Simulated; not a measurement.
# CdAg: a line through an energy map

Aim: follow the energy of CdAg (Pm-3m, No. 221; 2 atoms in the cell) along one coordinate, strain +e along z and -e/2 along x and y, with the other held at strain +e along x and -e along y = −3.7 %.

Method: DFT PBE, scalar-relativistic, plane waves, PAW.

### Step 1. The structure to begin with

The structure is cubic, space group Pm-3m (No. 221). The conventional cell has a = 3.388 Å, b = 3.388 Å, c = 3.388 Å, α = 90.00°, β = 90.00°, γ = 90.00°. Around Cd (site symmetry m-3m) lie 8 Ag at 2.93 Å. Ag (site symmetry m-3m) is surrounded by 8 Cd at 2.93 Å.

Coordinates:

```cif
data_structure
_symmetry_space_group_name_H-M 'P 1'
_symmetry_Int_Tables_number 1
_cell_length_a 3.3879
_cell_length_b 3.3879
_cell_length_c 3.3879
_cell_angle_alpha 90.000
_cell_angle_beta 90.000
_cell_angle_gamma 90.000
_cell_volume 38.89
loop_
_atom_site_label
_atom_site_type_symbol
_atom_site_fract_x
_atom_site_fract_y
_atom_site_fract_z
_atom_site_occupancy
Cd1 Cd 0.50000 0.50000 0.50000 1
Ag1 Ag 0.00000 0.00000 0.00000 1
```

It is the result of an earlier relaxation at this level (volume 19.44 Å³/atom; gap on the mesh: none (metal)).

### Step 2. Plan of the line

The energy is mapped over two homogeneous strains (x along [1 0 0], y along [0 1 0], z along [0 0 1] of the conventional cell).

- strain +e along x and -e along y: 7 values from −11.0 to 11.0 %
- strain +e along z and -e/2 along x and y: 7 values from −15 to 15 %

Nothing else is relaxed (symmetry fixes all fractional coordinates). Energies count from the relaxed crystal. Points are written as (first, second).

### Step 3. Grid point (−3.7 %, −15 %)

Contents of input.yaml:

```yaml
crystal:
  lattice:
    - [3.5176623818, 0.0, 0.0]
    - [0.0, 3.7663346526, 0.0]
    - [0.0, 0.0, 2.8797197578]
  atoms:
    - { symbol: Cd, position: [0.5, 0.5, 0.5] }
    - { symbol: Ag, position: [0.0, 0.0, 0.0] }
basis:
  ecutwfc: 420
kpoints:
  mp_grid: { grid: [14, 14, 14] }
hamiltonian:
  xc: pbe
scf:
  occupations: { method: gaussian, width: 0.15 }
output:
  forces: true
  stress: true
  eigenvalues: true
```

Run with:

```console
$ dft run input.yaml --threads 1 --pin off --max-ram 2048MiB --backend cpu --events-out ev --progress --plain --runs-dir out
```

The program printed, shortened:

```text
Warning: RAYON_NUM_THREADS=1 ignored (pool sized by the plan → 1); use --threads N
[...]
Pseudopotentials: kind: paw
Pseudopotential: Cd, paw, valence charge 20, recommended cutoff 420 eV (normal), Cd.paw
Pseudopotential: Ag, paw, valence charge 19, recommended cutoff 420 eV (normal), Ag.paw
Functional definition: PBE
[...]
Crystal: 2 atoms, lattice volume = 38.153 Å³
Basis set: ecut = 420 eV, 751 PW (Γ), exchange–correlation on 48×54×40 points (8 copies of the dense FFT grid, shifted against one another)
Bands: 24, of which v1, the nominal top of the filled ones, is band 20 counted from 1 (19 counted from 0)
Symmetry: 8 space group operations
Space group: Pmmm (ITA 47), of the structure as read, at distance tolerance 3.4e-5 Å
k-points: 512 of 2744
[...]
SCF iter   1: F=—  HF=-15845.038286 eV  |F-HF|=—  |Δ(HF+E_count)|=         —  Δρ=1.22e-3  dr2=4.06e-4  ethr=1.77e-3  ⟨swp⟩=5.0  Hψ=45695  notcnv=0
[...]
SCF iter   6: F=-15845.038845 eV  HF=-15845.038845 eV  |F-HF|=1.46e-11  |Δ(HF+E_count)|=   1.17e-8  Δρ=2.62e-6  dr2=2.29e-9  ethr=1.44e-10  ⟨swp⟩=2.8  Hψ=41943  notcnv=0
[...]
SCF converged after 6 iterations
Free energy (F): -15845.038845 eV
[...]
E sigma→0 (E₀):  -15845.035773 eV
Entropy (-TS):   -0.006143 eV (-3.071 meV/atom)
Fermi energy:    16.167269 eV
[...]
--- Forces (eV/Å), atoms counted from 1 ---
  atom   1  Cd     0.00000000     0.00000000     0.00000000
  atom   2  Ag     0.00000000    -0.00000000     0.00000000
[...]
--- Stress (GPa, compression-positive) ---
       -0.319245      -0.000000       0.000000
       -0.000000       0.657284      -0.000000
        0.000000      -0.000000       8.600609
  P = ⅓ Tr σ = 2.9795 GPa (29.795 kbar)
--- Band table (eV; the first three rows and the last of 512) ---
  k-point 0: bands = ["-86.7779", "-76.2334", "-47.8204", "-47.8197", "-47.8163", "-39.7201", "-39.7046", "-39.6521", "6.4069", "6.8779", "7.2274", "7.6129", "7.6413", "7.6872", "10.4831", "11.2118", "11.8045", "12.0904", "12.1303", "18.4050", "19.9448", "22.6932", "25.3546", "26.0441"]
[...]
```

It took 29 s on 1 thread of Arm Neoverse N1, shared host; peak memory 0.58 GiB.

Energy on the map's scale: 48.5 meV/atom.

### Step 4. The run at (−3.7 %, −10 %)

input.yaml: that of step 3 with these lines changed.

```diff
@@ -2,5 +2,5 @@
   lattice:
-    - [3.5176623818, 0.0, 0.0]
-    - [0.0, 3.7663346526, 0.0]
-    - [0.0, 0.0, 2.8797197578]
+    - [3.4329647418, 0.0, 0.0]
+    - [0.0, 3.6816370127, 0.0]
+    - [0.0, 0.0, 3.0491150377]
   atoms:
@@ -20 +20,5 @@
   eigenvalues: true
+  write_density: true
+  write_potential: true
+  elf: true
+  volumetric_format: npy
```

Run with:

```console
$ dft run input.yaml --threads 1 --pin off --max-ram 2048MiB --backend cpu --events-out ev --progress --plain --runs-dir out
```

The program printed:

```text
[... 31 lines left out ...]
SCF 1 converged in 6 iterations: F = -15845.114285 eV  dr2 = 8.40e-9
SCF converged after 6 iterations
Free energy (F): -15845.114285 eV
Harris-Foulkes:  -15845.114285 eV  (|F-HF|=3.23e-9)
Internal energy: -15845.107838 eV  (E = F + TS)
E sigma→0 (E₀):  -15845.111061 eV
Entropy (-TS):   -0.006447 eV (-3.223 meV/atom)
Fermi energy:    15.972642 eV
--- Per-component energies (eV) ---
  E_band       = -633.854601
  E_kinetic    = 1031.630719
  E_local      = -5120.770012  (includes V_loc(G=0)·N_el)
  E_nonlocal   = 111.962508
  E_hartree    = 2374.929030
  E_xc         = -362.128155
  E_vxc        = -457.269314  (∫ρ·V_xc dr)
  E_paw        = -7983.792991  (= ΣΔE_a)
  E_vpaw       = -949.262149  (= ΣTr[D̂ρ^β])
  E_aug_tail   = 0.000333  (compensation charges beyond the density's cutoff)
  E_ewald      = -5896.939270
  E_smearing   = -0.006447  (= −TS)
  E_closure    = 0.000000  (closes the sum)
  Σ components = -15845.114285   (vs F -15845.114285, Δ=0.00e0)
--- Forces (eV/Å), atoms counted from 1 ---
  atom   1  Cd    -0.00000000     0.00000000     0.00000000
  atom   2  Ag    -0.00000000     0.00000000     0.00000000
  max |Σ_I F_I| component: 2.60e-29 eV/Å
--- Stress (GPa, compression-positive) ---
       -0.309357       0.000000       0.000000
        0.000000       0.265267       0.000000
        0.000000       0.000000       2.827871
  P = ⅓ Tr σ = 0.9279 GPa (9.279 kbar)
--- Band table (eV; the first three rows and the last of 512) ---
  k-point 0: bands = ["-86.9365", "-76.4223", "-47.9834", "-47.9825", "-47.9804", "-39.9095", "-39.8927", "-39.8612", "6.4621", "6.6978", "7.1341", "7.3602", "7.4250", "7.4674", "10.5713", "10.9901", "11.6389", "11.7823", "11.8285", "18.7592", "20.4285", "23.1989", "23.9189", "25.7435"]
  k-point 1: bands = ["-86.9364", "-76.4222", "-47.9833", "-47.9824", "-47.9817", "-39.9093", "-39.8925", "-39.8634", "6.5094", "6.7111", "7.1431", "7.3387", "7.4046", "7.5558", "10.6179", "10.9849", "11.6303", "11.7203", "11.7790", "18.9337", "20.5915", "22.8904", "23.4334", "25.7710"]
  k-point 2: bands = ["-86.9362", "-76.4218", "-47.9854", "-47.9830", "-47.9821", "-39.9089", "-39.8921", "-39.8697", "6.6356", "6.7501", "7.1685", "7.2790", "7.3478", "7.8252", "10.7519", "10.9719", "11.5567", "11.6058", "11.6459", "19.4339", "21.0641", "21.3493", "23.3954", "25.8435"]
  k-point 511: bands = ["-86.9349", "-76.4193", "-48.0063", "-47.9853", "-47.9827", "-39.9089", "-39.9050", "-39.8985", "6.7112", "6.7680", "6.9431", "7.5289", "7.7786", "10.2638", "10.3244", "10.5158", "11.8026", "12.1898", "18.4049", "19.2857", "19.6706", "20.1988", "20.2838", "20.4144"]
```

Run time: 41 s. Hardware: 1 thread of Arm Neoverse N1, shared host; peak memory 0.57 GiB.

Density in a lattice plane of the grid's cell (edges 3.43 and 3.05 Å, at 0.000 of the third edge), which holds Ag.

Ten even steps from '0' (0.09 e/Å³) to '9' (21.11 e/Å³):
```
886421000000000000012468
654311000000000000011345
432210000000000000001223
111000000000000000000011
000000000000000000000000
000000000000000000000000
000000000000000000000000
000000000000000000000000
000000000000000000000000
000000000000000000000000
000000000000000000000000
000000000000000000000000
000000000000000000000000
111000000000000000000011
432210000000000000001223
654311000000000000011345
886421000000000000012468
997531000000000000013579
```
Columns run along the first of these edges and rows up along the second, over one cell in 24 and 18 even steps from the bottom left corner. Atoms in the plane (fractional): Ag at (0.00, 0.00).

ELF in the same plane.

Ten even steps from '0' (0.16) to '9' (0.87):
```
987654210000000001245678
776653210000000001235667
665432100000000000123456
444321000000000000012344
322110000000000000001122
111000000000000000000011
000000000000000000000000
000000000000000000000000
000000000000000000000000
000000000000000000000000
000000000000000000000000
111000000000000000000011
322110000000000000001122
444321000000000000012344
665432100000000000123456
776653210000000001235667
987654210000000001245678
998754310000000001345789
```
Columns run along the first of these edges and rows up along the second, over one cell in 24 and 18 even steps from the bottom left corner. Atoms in the plane (fractional): Ag at (0.00, 0.00).

Both are smooth fields of the valence electrons: close to the nuclei they are not physical.

That is 10.8 meV/atom from the zero.

### Step 5. Point (−3.7 %, −5 %)

Contents of input.yaml:

```yaml
crystal:
  lattice:
    - [3.3482671019, 0.0, 0.0]
    - [0.0, 3.5969393728, 0.0]
    - [0.0, 0.0, 3.2185103175]
  atoms:
    - { symbol: Cd, position: [0.5, 0.5, 0.5] }
    - { symbol: Ag, position: [0.0, 0.0, 0.0] }
basis:
  ecutwfc: 420
kpoints:
  mp_grid: { grid: [14, 14, 14] }
hamiltonian:
  xc: pbe
scf:
  occupations: { method: gaussian, width: 0.15 }
output:
  forces: true
  stress: true
  eigenvalues: true
```

Run with:

```console
$ dft run input.yaml --threads 1 --pin off --max-ram 2048MiB --backend cpu --events-out ev --progress --plain --runs-dir out
```

The program printed, shortened:

```text
Warning: RAYON_NUM_THREADS=1 ignored (pool sized by the plan → 1); use --threads N
[...]
[... 4 set-up lines as earlier in the session ...]
[...]
Crystal: 2 atoms, lattice volume = 38.762 Å³
Basis set: ecut = 420 eV, 753 PW (Γ), exchange–correlation on 48×50×48 points (8 copies of the dense FFT grid, shifted against one another)
Bands: 24, of which v1, the nominal top of the filled ones, is band 20 counted from 1 (19 counted from 0)
[... 2 set-up lines as earlier in the session ...]
k-points: 512 of 2744
[...]
SCF iter   1: F=—  HF=-15845.135011 eV  |F-HF|=—  |Δ(HF+E_count)|=         —  Δρ=1.53e-3  dr2=1.07e-3  ethr=1.77e-3  ⟨swp⟩=5.1  Hψ=45860  notcnv=0
[...]
SCF iter   6: F=-15845.135443 eV  HF=-15845.135443 eV  |F-HF|=3.47e-9  |Δ(HF+E_count)|=   4.64e-9  Δρ=6.66e-6  dr2=1.18e-8  ethr=2.56e-10  ⟨swp⟩=4.8  Hψ=38788  notcnv=0
[...]
SCF converged after 6 iterations
Free energy (F): -15845.135443 eV
[...]
E sigma→0 (E₀):  -15845.132992 eV
Entropy (-TS):   -0.004901 eV (-2.451 meV/atom)
Fermi energy:    15.844805 eV
[...]
--- Forces (eV/Å), atoms counted from 1 ---
  atom   1  Cd    -0.00000000     0.00000000     0.00000000
  atom   2  Ag     0.00000000     0.00000000     0.00000000
[...]
--- Stress (GPa, compression-positive) ---
       -0.312263       0.000000       0.000000
        0.000000       0.047437       0.000000
        0.000000       0.000000       0.750055
  P = ⅓ Tr σ = 0.1617 GPa (1.617 kbar)
--- Band table (eV; the first three rows and the last of 512) ---
  k-point 0: bands = ["-87.0297", "-76.5299", "-48.0785", "-48.0773", "-48.0763", "-40.0141", "-39.9965", "-39.9849", "6.4866", "6.5806", "7.1096", "7.1797", "7.2646", "7.3866", "10.6389", "10.8372", "11.5592", "11.6019", "11.6557", "19.2110", "21.0202", "22.1478", "23.7713", "26.2608"]
[...]
```

Run time: 29 s. Hardware: 1 thread of Arm Neoverse N1, shared host; peak memory 0.59 GiB.

That is 0.24 meV/atom from the zero.

(Part 1 of 2 ends here.)
